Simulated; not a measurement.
**Bi: biaxial against axial strain**

This session takes Bi and sets out to map the energy over biaxial and axial strain.

Program: an electronic-structure code. Level of theory: DFT PBE, scalar-relativistic, plane waves, PAW. These are calculated values, not measurements.

**1. Starting point**

The structure is trigonal, space group R-3m (No. 166). Conventional cell: a = 4.546 Å, b = 4.546 Å, c = 11.862 Å, α = 90.00°, β = 90.00°, γ = 120.00°. Bi (site symmetry 3m) is surrounded by 6 Bi at 3.07 to 3.53 Å.

As a file:

```
CELL_PARAMETERS angstrom
2.27300 1.31232 3.95400
-2.27300 1.31232 3.95400
0.00000 -2.62463 3.95400
ATOMIC_POSITIONS crystal
Bi 0.23389 0.23389 0.23389
Bi 0.76611 0.76611 0.76611
```

The cell is taken as given, not relaxed at this level.

**2. The scan: biaxial against axial strain**

The cell is strained by p along both x and y and by q along z, with fractional coordinates fixed.

**3. At p = -0.030, q = -0.030**

The input, input.yaml:

```yaml
crystal:
  lattice:
    - [2.204809688, 1.2729474669, 3.83538]
    - [-2.204809688, 1.2729474669, 3.83538]
    - [0.0, -2.5458949338, 3.83538]
  atoms:
    - { symbol: Bi, position: [0.23389, 0.23389, 0.23389] }
    - { symbol: Bi, position: [0.76611, 0.76611, 0.76611] }
basis:
  ecutwfc: 420
kpoints:
  mp_grid: { grid: [12, 12, 12] }
hamiltonian:
  xc: pbe
scf:
  occupations: { method: gaussian, width: 0.15 }
output:
  forces: true
  stress: true
  eigenvalues: true
  write_density: true
  write_potential: true
  elf: true
  volumetric_format: npy
```

Command:

```bash
$ dft run input.yaml --threads 1 --pin off --max-ram 2560MiB --backend cpu --events-out ev --progress --plain --runs-dir out
```

The program printed, shortened:

```text
Warning: RAYON_NUM_THREADS=1 ignored (pool sized by the plan → 1); use --threads N
[...]
Pseudopotentials: kind: paw
Pseudopotential: Bi, paw, valence charge 15, recommended cutoff 420 eV (normal), Bi.paw
Functional definition: PBE
[...]
Crystal: 2 atoms, lattice volume = 64.586 Å³
Basis set: ecut = 420 eV, 1279 PW (Γ), exchange–correlation on 64×64×64 points (8 copies of the dense FFT grid, shifted against one another)
Bands: 19, of which v1, the nominal top of the filled ones, is band 15 counted from 1 (14 counted from 0)
Symmetry: 12 space group operations
Space group: R-3m (ITA 166), of the structure as read, at distance tolerance 4.0e-5 Å
k-points: 189 of 1728
[...]
SCF converged after 6 iterations
Free energy (F): -24792.917365 eV
[...]
E sigma→0 (E₀):  -24792.916277 eV
Entropy (-TS):   -0.002176 eV (-1.088 meV/atom)
Fermi energy:    11.115481 eV
[...]
--- Forces (eV/Å), atoms counted from 1 ---
  atom   1  Bi    -0.00000000     0.00000000     0.66788203
  atom   2  Bi     0.00000000    -0.00000000    -0.66788203
[...]
--- Stress (GPa, compression-positive) ---
        7.754578       0.000000       0.000000
        0.000000       7.754578       0.000000
        0.000000       0.000000       6.995202
  P = ⅓ Tr σ = 7.5015 GPa (75.015 kbar)
--- Band table (eV; the first three rows and the last of 189) ---
  k-point 0: bands = ["-12.0585", "-12.0585", "-11.8636", "-11.8636", "-11.8395", "-11.6143", "-11.6006", "-11.6006", "-11.4449", "-11.4449", "-2.6332", "3.9971", "9.3993", "9.7150", "9.7150", "13.6677", "14.2069", "14.2069", "16.7428"]
[...]
```

Wall time 14 s (1 thread of Arm Neoverse V2, shared host); peak memory 0.44 GiB.

The maps below are laid out on this run's own conventional cell (a, b, c = 4.410, 4.410, 11.506 Å).

Density in a lattice plane of the grid's cell (edges 4.41 and 11.51 Å, at 0.000 of the third edge), which holds Bi.

Values in e/Å³, 12 rows by 6 columns:
```
0.08 0.09 0.16 0.25 0.16 0.09
1.94 0.56 0.18 0.15 0.18 0.56
7.54 2.19 0.16 0.06 0.16 2.19
0.43 0.22 0.09 0.08 0.09 0.22
0.04 0.06 0.16 0.27 0.16 0.06
0.03 0.05 0.18 0.33 0.18 0.05
0.04 0.06 0.16 0.27 0.16 0.06
0.43 0.22 0.09 0.08 0.09 0.22
7.54 2.19 0.16 0.06 0.16 2.19
1.94 0.56 0.18 0.15 0.18 0.56
0.08 0.09 0.16 0.25 0.16 0.09
0.02 0.04 0.09 0.15 0.09 0.04
```
Columns run along the first of these edges and rows up along the second, over one cell in 6 and 12 even steps from the bottom left corner. Atoms in the plane (fractional): Bi at (0.00, 0.23), Bi at (0.00, 0.77).

ELF in the same plane.

Ten even steps from ' ' (0.03) to '@' (0.50):
```
....::==**##**==::..
++++++**######**++++
%%####%%######%%####
..==%%%%++==++%%%%==
--::%%##--..--##%%::
%%@@%%**::..::**%%@@
@@@@++--==**==--++@@
::::::++##%%##++::::
    ::**%%%%%%**::  
    --**@@@@@@**--  
    ::**%%%%%%**::  
::::::++##%%##++::::
@@@@++--==**==--++@@
%%@@%%**::..::**%%@@
--::%%##--..--##%%::
..==%%%%++==++%%%%==
%%####%%######%%####
++++++**######**++++
....::==**##**==::..
    ..::==++==::..  
```
Columns run along the first of these edges and rows up along the second, over one cell in 10 and 20 even steps from the bottom left corner. Atoms in the plane (fractional): Bi at (0.00, 0.23), Bi at (0.00, 0.77).

Both are smooth fields of the valence electrons: close to the nuclei they are not physical.

Maxima of ELF outside the ion cores: 0.50 on the Bi–Bi line, 1.5 Å from Bi; 0.49 beside Bi, off the lines to its neighbours, 1.3 Å from Bi.

**4. p = -0.030, q = 0.000**

The input, input.yaml:

```yaml
crystal:
  lattice:
    - [2.204809688, 1.2729474669, 3.954]
    - [-2.204809688, 1.2729474669, 3.954]
    - [0.0, -2.5458949338, 3.954]
  atoms:
    - { symbol: Bi, position: [0.23389, 0.23389, 0.23389] }
    - { symbol: Bi, position: [0.76611, 0.76611, 0.76611] }
basis:
  ecutwfc: 420
kpoints:
  mp_grid: { grid: [12, 12, 12] }
hamiltonian:
  xc: pbe
scf:
  occupations: { method: gaussian, width: 0.15 }
output:
  forces: true
  stress: true
  eigenvalues: true
```

Command:

```bash
$ dft run input.yaml --threads 1 --pin off --max-ram 2560MiB --backend cpu --events-out ev --progress --plain --runs-dir out
```

The program printed, shortened:

```text
[...]
SCF converged after 6 iterations
Free energy (F): -24792.990034 eV
[...]
E sigma→0 (E₀):  -24792.988764 eV
Entropy (-TS):   -0.002539 eV (-1.270 meV/atom)
Fermi energy:    10.651052 eV
[...]
--- Forces (eV/Å), atoms counted from 1 ---
  atom   1  Bi     0.00000000    -0.00000000     0.47319388
  atom   2  Bi     0.00000000    -0.00000000    -0.47319388
[...]
--- Stress (GPa, compression-positive) ---
        5.955922      -0.000000       0.000000
        0.000000       5.955922       0.000000
        0.000000      -0.000000       4.713108
  P = ⅓ Tr σ = 5.5417 GPa (55.417 kbar)
--- Band table (eV; the first three rows and the last of 189) ---
  k-point 0: bands = ["-12.4727", "-12.4727", "-12.2911", "-12.2911", "-12.2762", "-12.0648", "-12.0536", "-12.0536", "-11.9087", "-11.9087", "-2.9021", "3.3530", "8.7715", "9.3995", "9.3995", "13.1428", "13.6464", "13.6464", "16.1904"]
[...]
```

It took 9.8 s on 1 thread of Arm Neoverse V2, shared host; peak memory 0.45 GiB.

**5. Point p = -0.030, q = 0.030**

Changes to input.yaml since step 4:

```diff
@@ -2,5 +2,5 @@
   lattice:
-    - [2.204809688, 1.2729474669, 3.954]
-    - [-2.204809688, 1.2729474669, 3.954]
-    - [0.0, -2.5458949338, 3.954]
+    - [2.204809688, 1.2729474669, 4.07262]
+    - [-2.204809688, 1.2729474669, 4.07262]
+    - [0.0, -2.5458949338, 4.07262]
   atoms:
```

Command:

```bash
$ dft run input.yaml --threads 1 --pin off --max-ram 2560MiB --backend cpu --events-out ev --progress --plain --runs-dir out
```

The program printed, shortened:

```text
[...]
SCF converged after 6 iterations
Free energy (F): -24793.036119 eV
[...]
E sigma→0 (E₀):  -24793.034578 eV
Entropy (-TS):   -0.003082 eV (-1.541 meV/atom)
Fermi energy:    10.223836 eV
[...]
--- Forces (eV/Å), atoms counted from 1 ---
  atom   1  Bi     0.00000000    -0.00000000     0.27053468
  atom   2  Bi    -0.00000000     0.00000000    -0.27053468
[...]
--- Stress (GPa, compression-positive) ---
        4.393022       0.000000      -0.000000
        0.000000       4.393022      -0.000000
       -0.000000      -0.000000       2.725461
  P = ⅓ Tr σ = 3.8372 GPa (38.372 kbar)
--- Band table (eV; the first three rows and the last of 189) ---
  k-point 0: bands = ["-12.8643", "-12.8643", "-12.6955", "-12.6955", "-12.6882", "-12.4910", "-12.4812", "-12.4812", "-12.3468", "-12.3468", "-3.1547", "2.7391", "8.1916", "9.1066", "9.1066", "12.6621", "13.1226", "13.1226", "15.6955"]
[...]
```

Run time: 10 s. Hardware: 1 thread of Arm Neoverse V2, shared host; peak memory 0.47 GiB.

**6. At p = 0.000, q = -0.030**

Changes to input.yaml since step 5:

```diff
@@ -2,5 +2,5 @@
   lattice:
-    - [2.204809688, 1.2729474669, 4.07262]
-    - [-2.204809688, 1.2729474669, 4.07262]
-    - [0.0, -2.5458949338, 4.07262]
+    - [2.2729996784, 1.3123169762, 3.83538]
+    - [-2.2729996784, 1.3123169762, 3.83538]
+    - [0.0, -2.6246339523, 3.83538]
   atoms:
```

Command:

```bash
$ dft run input.yaml --threads 1 --pin off --max-ram 2560MiB --backend cpu --events-out ev --progress --plain --runs-dir out
```

The program printed, shortened:

```text
Warning: RAYON_NUM_THREADS=1 ignored (pool sized by the plan → 1); use --threads N
[...]
Pseudopotentials: kind: paw
Pseudopotential: Bi, paw, valence charge 15, recommended cutoff 420 eV (normal), Bi.paw
Functional definition: PBE
[...]
Crystal: 2 atoms, lattice volume = 68.643 Å³
Basis set: ecut = 420 eV, 1369 PW (Γ), exchange–correlation on 64×64×64 points (8 copies of the dense FFT grid, shifted against one another)
[...]
--- Stress (GPa, compression-positive) ---
        3.031978       0.000000      -0.000000
        0.000000       3.031978       0.000000
       -0.000000       0.000000       3.728791
  P = ⅓ Tr σ = 3.2642 GPa (32.642 kbar)
--- Band table (eV; the first three rows and the last of 189) ---
  k-point 0: bands = ["-12.8896", "-12.8896", "-12.7302", "-12.7302", "-12.7033", "-12.5281", "-12.5158", "-12.5158", "-12.3845", "-12.3845", "-3.1477", "2.7774", "8.7379", "8.7379", "8.7727", "12.6276", "13.1400", "13.1400", "15.7621"]
[...]
```

It took 9.9 s on 1 thread of Arm Neoverse V2, shared host; peak memory 0.46 GiB.

**7. p = 0.000, q = 0.030**

Changes to input.yaml since step 6:

```diff
@@ -2,5 +2,5 @@
   lattice:
-    - [2.2729996784, 1.3123169762, 3.83538]
-    - [-2.2729996784, 1.3123169762, 3.83538]
-    - [0.0, -2.6246339523, 3.83538]
+    - [2.2729996784, 1.3123169762, 4.07262]
+    - [-2.2729996784, 1.3123169762, 4.07262]
+    - [0.0, -2.6246339523, 4.07262]
   atoms:
```

Command:

```bash
$ dft run input.yaml --threads 1 --pin off --max-ram 2560MiB --backend cpu --events-out ev --progress --plain --runs-dir out
```

The program printed, shortened:

```text
Warning: RAYON_NUM_THREADS=1 ignored (pool sized by the plan → 1); use --threads N
[...]
Pseudopotentials: kind: paw
Pseudopotential: Bi, paw, valence charge 15, recommended cutoff 420 eV (normal), Bi.paw
Functional definition: PBE
[...]
Crystal: 2 atoms, lattice volume = 72.889 Å³
Basis set: ecut = 420 eV, 1429 PW (Γ), exchange–correlation on 72×72×72 points (8 copies of the dense FFT grid, shifted against one another)
[...]
--- Stress (GPa, compression-positive) ---
        0.661305       0.000000       0.000000
        0.000000       0.661305      -0.000000
        0.000000      -0.000000       0.245924
  P = ⅓ Tr σ = 0.5228 GPa (5.228 kbar)
--- Band table (eV; the first three rows and the last of 189) ---
  k-point 0: bands = ["-13.6649", "-13.6649", "-13.5265", "-13.5265", "-13.5149", "-13.3595", "-13.3509", "-13.3509", "-13.2370", "-13.2370", "-3.6531", "1.6284", "7.6242", "8.1557", "8.1557", "11.6663", "12.0898", "12.0898", "14.7922"]
[...]
```

Run time: 11 s. Hardware: 1 thread of Arm Neoverse V2, shared host; peak memory 0.48 GiB.

**8. Point p = 0.030, q = -0.030**

Changes to input.yaml since step 7:

```diff
@@ -2,5 +2,5 @@
   lattice:
-    - [2.2729996784, 1.3123169762, 4.07262]
-    - [-2.2729996784, 1.3123169762, 4.07262]
-    - [0.0, -2.6246339523, 4.07262]
+    - [2.3411896687, 1.3516864855, 3.83538]
+    - [-2.3411896687, 1.3516864855, 3.83538]
+    - [0.0, -2.7033729709, 3.83538]
   atoms:
```

Command:

```bash
$ dft run input.yaml --threads 1 --pin off --max-ram 2560MiB --backend cpu --events-out ev --progress --plain --runs-dir out
```

The program printed, shortened:

```text
[...]
SCF converged after 6 iterations
Free energy (F): -24793.081162 eV
[...]
E sigma→0 (E₀):  -24793.079816 eV
Entropy (-TS):   -0.002692 eV (-1.346 meV/atom)
Fermi energy:    9.159326 eV
[...]
--- Forces (eV/Å), atoms counted from 1 ---
  atom   1  Bi     0.00000000     0.00000000     0.14453710
  atom   2  Bi     0.00000000    -0.00000000    -0.14453710
[...]
--- Stress (GPa, compression-positive) ---
       -0.519246       0.000000       0.000000
        0.000000      -0.519246       0.000000
        0.000000       0.000000       1.369015
  P = ⅓ Tr σ = 0.1102 GPa (1.102 kbar)
--- Band table (eV; the first three rows and the last of 189) ---
  k-point 0: bands = ["-13.6644", "-13.6644", "-13.5345", "-13.5345", "-13.5069", "-13.3713", "-13.3601", "-13.3601", "-13.2496", "-13.2496", "-3.6278", "1.6527", "7.8625", "7.8625", "8.1811", "11.6553", "12.1660", "12.1660", "14.7579"]
[...]
```

It took 11 s on 1 thread of Arm Neoverse V2, shared host; peak memory 0.46 GiB.

**9. p = 0.030, q = 0.000**

Changes to input.yaml since step 8:

```diff
@@ -2,5 +2,5 @@
   lattice:
-    - [2.3411896687, 1.3516864855, 3.83538]
-    - [-2.3411896687, 1.3516864855, 3.83538]
-    - [0.0, -2.7033729709, 3.83538]
+    - [2.3411896687, 1.3516864855, 3.954]
+    - [-2.3411896687, 1.3516864855, 3.954]
+    - [0.0, -2.7033729709, 3.954]
   atoms:
```

Command:

```bash
$ dft run input.yaml --threads 1 --pin off --max-ram 2560MiB --backend cpu --events-out ev --progress --plain --runs-dir out
```

The program printed, shortened:

```text
[...]
SCF converged after 7 iterations
Free energy (F): -24793.089815 eV
[...]
E sigma→0 (E₀):  -24793.088596 eV
Entropy (-TS):   -0.002439 eV (-1.220 meV/atom)
Fermi energy:    8.752399 eV
[...]
--- Forces (eV/Å), atoms counted from 1 ---
  atom   1  Bi     0.00000000    -0.00000000    -0.01286991
  atom   2  Bi    -0.00000000     0.00000000     0.01286991
[...]
--- Stress (GPa, compression-positive) ---
       -1.424784       0.000000      -0.000000
        0.000000      -1.424784       0.000000
       -0.000000       0.000000      -0.112552
  P = ⅓ Tr σ = -0.9874 GPa (-9.874 kbar)
--- Band table (eV; the first three rows and the last of 189) ---
  k-point 0: bands = ["-14.0479", "-14.0479", "-13.9265", "-13.9265", "-13.9064", "-13.7775", "-13.7683", "-13.7683", "-13.6649", "-13.6649", "-3.8810", "1.1130", "7.5726", "7.5726", "7.6166", "11.1795", "11.6400", "11.6400", "14.4456"]
[...]
```

It took 12 s on 1 thread of Arm Neoverse V2, shared host; peak memory 0.48 GiB.

**10. p = 0.030, q = 0.030**

Changes to input.yaml since step 9:

```diff
@@ -2,5 +2,5 @@
   lattice:
-    - [2.3411896687, 1.3516864855, 3.954]
-    - [-2.3411896687, 1.3516864855, 3.954]
-    - [0.0, -2.7033729709, 3.954]
+    - [2.3411896687, 1.3516864855, 4.07262]
+    - [-2.3411896687, 1.3516864855, 4.07262]
+    - [0.0, -2.7033729709, 4.07262]
   atoms:
```

Command:

```bash
$ dft run input.yaml --threads 1 --pin off --max-ram 2560MiB --backend cpu --events-out ev --progress --plain --runs-dir out
```

The program printed, shortened:

```text
[...]
SCF converged after 7 iterations
Free energy (F): -24793.078734 eV
[...]
E sigma→0 (E₀):  -24793.077491 eV
Entropy (-TS):   -0.002487 eV (-1.244 meV/atom)
Fermi energy:    8.369433 eV
[...]
--- Forces (eV/Å), atoms counted from 1 ---
  atom   1  Bi     0.00000000    -0.00000000    -0.18005923
  atom   2  Bi    -0.00000000     0.00000000     0.18005923
[...]
--- Stress (GPa, compression-positive) ---
       -2.163103       0.000000      -0.000000
        0.000000      -2.163103       0.000000
        0.000000       0.000000      -1.438348
  P = ⅓ Tr σ = -1.9215 GPa (-19.215 kbar)
--- Band table (eV; the first three rows and the last of 189) ---
  k-point 0: bands = ["-14.4098", "-14.4098", "-14.2967", "-14.2967", "-14.2828", "-14.1610", "-14.1533", "-14.1533", "-14.0568", "-14.0568", "-4.1192", "0.5982", "7.0912", "7.3040", "7.3040", "10.7403", "11.1487", "11.1487", "14.0097"]
[...]
```

Run time: 12 s. Hardware: 1 thread of Arm Neoverse V2, shared host; peak memory 0.48 GiB.

**11. p = -0.030, q = -0.015**

Changes to input.yaml since step 10:

```diff
@@ -2,5 +2,5 @@
   lattice:
-    - [2.3411896687, 1.3516864855, 4.07262]
-    - [-2.3411896687, 1.3516864855, 4.07262]
-    - [0.0, -2.7033729709, 4.07262]
+    - [2.204809688, 1.2729474669, 3.89469]
+    - [-2.204809688, 1.2729474669, 3.89469]
+    - [0.0, -2.5458949338, 3.89469]
   atoms:
```

Command:

```bash
$ dft run input.yaml --threads 1 --pin off --max-ram 2560MiB --backend cpu --events-out ev --progress --plain --runs-dir out
```

The program printed, shortened:

```text
Warning: RAYON_NUM_THREADS=1 ignored (pool sized by the plan → 1); use --threads N
[...]
Pseudopotentials: kind: paw
Pseudopotential: Bi, paw, valence charge 15, recommended cutoff 420 eV (normal), Bi.paw
Functional definition: PBE
[...]
Crystal: 2 atoms, lattice volume = 65.585 Å³
Basis set: ecut = 420 eV, 1297 PW (Γ), exchange–correlation on 64×64×64 points (8 copies of the dense FFT grid, shifted against one another)
[...]
--- Stress (GPa, compression-positive) ---
        6.822082      -0.000000      -0.000000
        0.000000       6.822082       0.000000
        0.000000       0.000000       5.815567
  P = ⅓ Tr σ = 6.4866 GPa (64.866 kbar)
--- Band table (eV; the first three rows and the last of 189) ---
  k-point 0: bands = ["-12.2686", "-12.2686", "-12.0804", "-12.0804", "-12.0611", "-11.8428", "-11.8304", "-11.8304", "-11.6801", "-11.6801", "-2.7698", "3.6712", "9.0792", "9.5542", "9.5542", "13.3994", "13.9219", "13.9219", "16.4587"]
[...]
```

It took 9.6 s on 1 thread of Arm Neoverse V2, shared host; peak memory 0.45 GiB.

**12. At p = -0.030, q = 0.015**

Changes to input.yaml since step 11:

```diff
@@ -2,5 +2,5 @@
   lattice:
-    - [2.204809688, 1.2729474669, 3.89469]
-    - [-2.204809688, 1.2729474669, 3.89469]
-    - [0.0, -2.5458949338, 3.89469]
+    - [2.204809688, 1.2729474669, 4.01331]
+    - [-2.204809688, 1.2729474669, 4.01331]
+    - [0.0, -2.5458949338, 4.01331]
   atoms:
```

Command:

```bash
$ dft run input.yaml --threads 1 --pin off --max-ram 2560MiB --backend cpu --events-out ev --progress --plain --runs-dir out
```

The program printed, shortened:

```text
[...]
SCF converged after 6 iterations
Free energy (F): -24793.016174 eV
[...]
E sigma→0 (E₀):  -24793.014788 eV
Entropy (-TS):   -0.002772 eV (-1.386 meV/atom)
Fermi energy:    10.433176 eV
[...]
--- Forces (eV/Å), atoms counted from 1 ---
  atom   1  Bi     0.00000000     0.00000000     0.37227817
  atom   2  Bi    -0.00000000    -0.00000000    -0.37227817
[...]
--- Stress (GPa, compression-positive) ---
        5.148538      -0.000000       0.000000
       -0.000000       5.148538       0.000000
        0.000000      -0.000000       3.684850
  P = ⅓ Tr σ = 4.6606 GPa (46.606 kbar)
--- Band table (eV; the first three rows and the last of 189) ---
  k-point 0: bands = ["-12.6712", "-12.6712", "-12.4960", "-12.4960", "-12.4851", "-12.2808", "-12.2704", "-12.2704", "-12.1307", "-12.1307", "-3.0304", "3.0424", "8.4758", "9.2504", "9.2504", "12.8972", "13.3802", "13.3802", "15.9365"]
[...]
```

It took 9.9 s on 1 thread of Arm Neoverse V2, shared host; peak memory 0.45 GiB.

**13. Point p = -0.015, q = -0.030**

Changes to input.yaml since step 12:

```diff
@@ -2,5 +2,5 @@
   lattice:
-    - [2.204809688, 1.2729474669, 4.01331]
-    - [-2.204809688, 1.2729474669, 4.01331]
-    - [0.0, -2.5458949338, 4.01331]
+    - [2.2389046832, 1.2926322216, 3.83538]
+    - [-2.2389046832, 1.2926322216, 3.83538]
+    - [0.0, -2.5852644431, 3.83538]
   atoms:
```

Command:

```bash
$ dft run input.yaml --threads 1 --pin off --max-ram 2560MiB --backend cpu --events-out ev --progress --plain --runs-dir out
```

The program printed, shortened:

```text
[...]
SCF converged after 6 iterations
Free energy (F): -24792.998528 eV
[...]
E sigma→0 (E₀):  -24792.997445 eV
Entropy (-TS):   -0.002166 eV (-1.083 meV/atom)
Fermi energy:    10.587372 eV
[...]
--- Forces (eV/Å), atoms counted from 1 ---
  atom   1  Bi     0.00000000     0.00000000     0.50648670
  atom   2  Bi    -0.00000000    -0.00000000    -0.50648670
[...]
--- Stress (GPa, compression-positive) ---
        5.229277      -0.000000      -0.000000
       -0.000000       5.229277       0.000000
       -0.000000       0.000000       5.229429
  P = ⅓ Tr σ = 5.2293 GPa (52.293 kbar)
--- Band table (eV; the first three rows and the last of 189) ---
  k-point 0: bands = ["-12.4814", "-12.4814", "-12.3050", "-12.3050", "-12.2793", "-12.0805", "-12.0675", "-12.0675", "-11.9245", "-11.9245", "-2.8950", "3.3751", "9.0814", "9.2128", "9.2128", "13.1386", "13.6610", "13.6610", "16.2849"]
[...]
```

It took 9.7 s on 1 thread of Arm Neoverse V2, shared host; peak memory 0.45 GiB.

**14. Point p = -0.015, q = 0.000**

Changes to input.yaml since step 13:

```diff
@@ -2,5 +2,5 @@
   lattice:
-    - [2.2389046832, 1.2926322216, 3.83538]
-    - [-2.2389046832, 1.2926322216, 3.83538]
-    - [0.0, -2.5852644431, 3.83538]
+    - [2.2389046832, 1.2926322216, 3.954]
+    - [-2.2389046832, 1.2926322216, 3.954]
+    - [0.0, -2.5852644431, 3.954]
   atoms:
```

Command:

```bash
$ dft run input.yaml --threads 1 --pin off --max-ram 2560MiB --backend cpu --events-out ev --progress --plain --runs-dir out
```

The program printed, shortened:

```text
Warning: RAYON_NUM_THREADS=1 ignored (pool sized by the plan → 1); use --threads N
[...]
Pseudopotentials: kind: paw
Pseudopotential: Bi, paw, valence charge 15, recommended cutoff 420 eV (normal), Bi.paw
Functional definition: PBE
[...]
Crystal: 2 atoms, lattice volume = 68.659 Å³
Basis set: ecut = 420 eV, 1321 PW (Γ), exchange–correlation on 64×64×64 points (8 copies of the dense FFT grid, shifted against one another)
[...]
--- Stress (GPa, compression-positive) ---
        3.706836       0.000000       0.000000
        0.000000       3.706836      -0.000000
        0.000000      -0.000000       3.170831
  P = ⅓ Tr σ = 3.5282 GPa (35.282 kbar)
--- Band table (eV; the first three rows and the last of 189) ---
  k-point 0: bands = ["-12.8878", "-12.8878", "-12.7233", "-12.7233", "-12.7063", "-12.5191", "-12.5085", "-12.5085", "-12.3753", "-12.3753", "-3.1596", "2.7601", "8.4695", "8.9042", "8.9042", "12.6256", "13.1094", "13.1094", "15.7268"]
[...]
```

It took 9.9 s on 1 thread of Arm Neoverse V2, shared host; peak memory 0.46 GiB.

(Part 1 of 2 ends here.)
